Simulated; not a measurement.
## TeAs under changes of volume

One of the cells (26.136 Å³/atom); the others are scaled copies at fixed shape and fractional positions:

```
CELL_PARAMETERS angstrom
0.00000 2.96767 2.96767
2.96767 0.00000 2.96767
2.96767 2.96767 0.00000
ATOMIC_POSITIONS crystal
Te 0.50000 0.50000 0.50000
As 0.00000 0.00000 0.00000
```

The cell comes from a database or a generator and needn't be the stable form of this composition.

| Property | Result |
| --- | --- |
| Program | unnamed code |
| Functional | r2SCAN |
| Potentials or basis | built-in PAW |
| Cutoff | 500 eV (not typed: the program's choice for these potentials) |
| k mesh | 8 × 8 × 8 |
| Occupations | fermi-dirac, width 0.05 eV |
| Spin | no spin polarisation |

| volume (Å³/atom) | energy over the lowest point (meV/atom) | pressure (GPa) |
| --- | --- | --- |
| 24.568 | ? | ? |
| 25.091 | 3.53 | 1.8 |
| 25.614 | 0.00 | 0.3 |
| 26.136 | 1.01 | -1.0 |
| 26.659 | 6.12 | -2.2 |
| 27.182 | 14.95 | -3.3 |
| 27.705 | 27.12 | -4.2 |

**Question.** What does the run at 24.568 Å³/atom give?

**Answer.** Energy over the lowest point 12.05 meV/atom; pressure 3.5 GPa.

Worked out: A Birch-Murnaghan fit of order 3 (a polynomial in V^(-2/3)) to the other rows has its minimum at 25.75 Å³/atom with B0 = V·E''(V) = 67 GPa and B' = 4.0. It gives 12.10 meV/atom at 24.568 Å³/atom, against the run's 12.05, and -dE/dV = 3.5 GPa, against 3.5.

Energies are extrapolated to zero smearing.

Caveats: the PAW data sets come from PBE, with cores solved anew for the run's functional, which leaves a small shift of forces and pressure.

Run times: 7 timed runs behind this (r2SCAN single point; inputs of 2 atoms) took 2.3 to 3.2 s of wall time each (median 2.5 s), on 2 threads of Intel Xeon Platinum 8375C (Ice Lake). Launch command: `dft run input.yaml --threads 2 --pin off --max-ram 5632MiB --backend cpu --events-out ev --progress --plain --runs-dir out`. The hosts were shared, and the program was a development build.
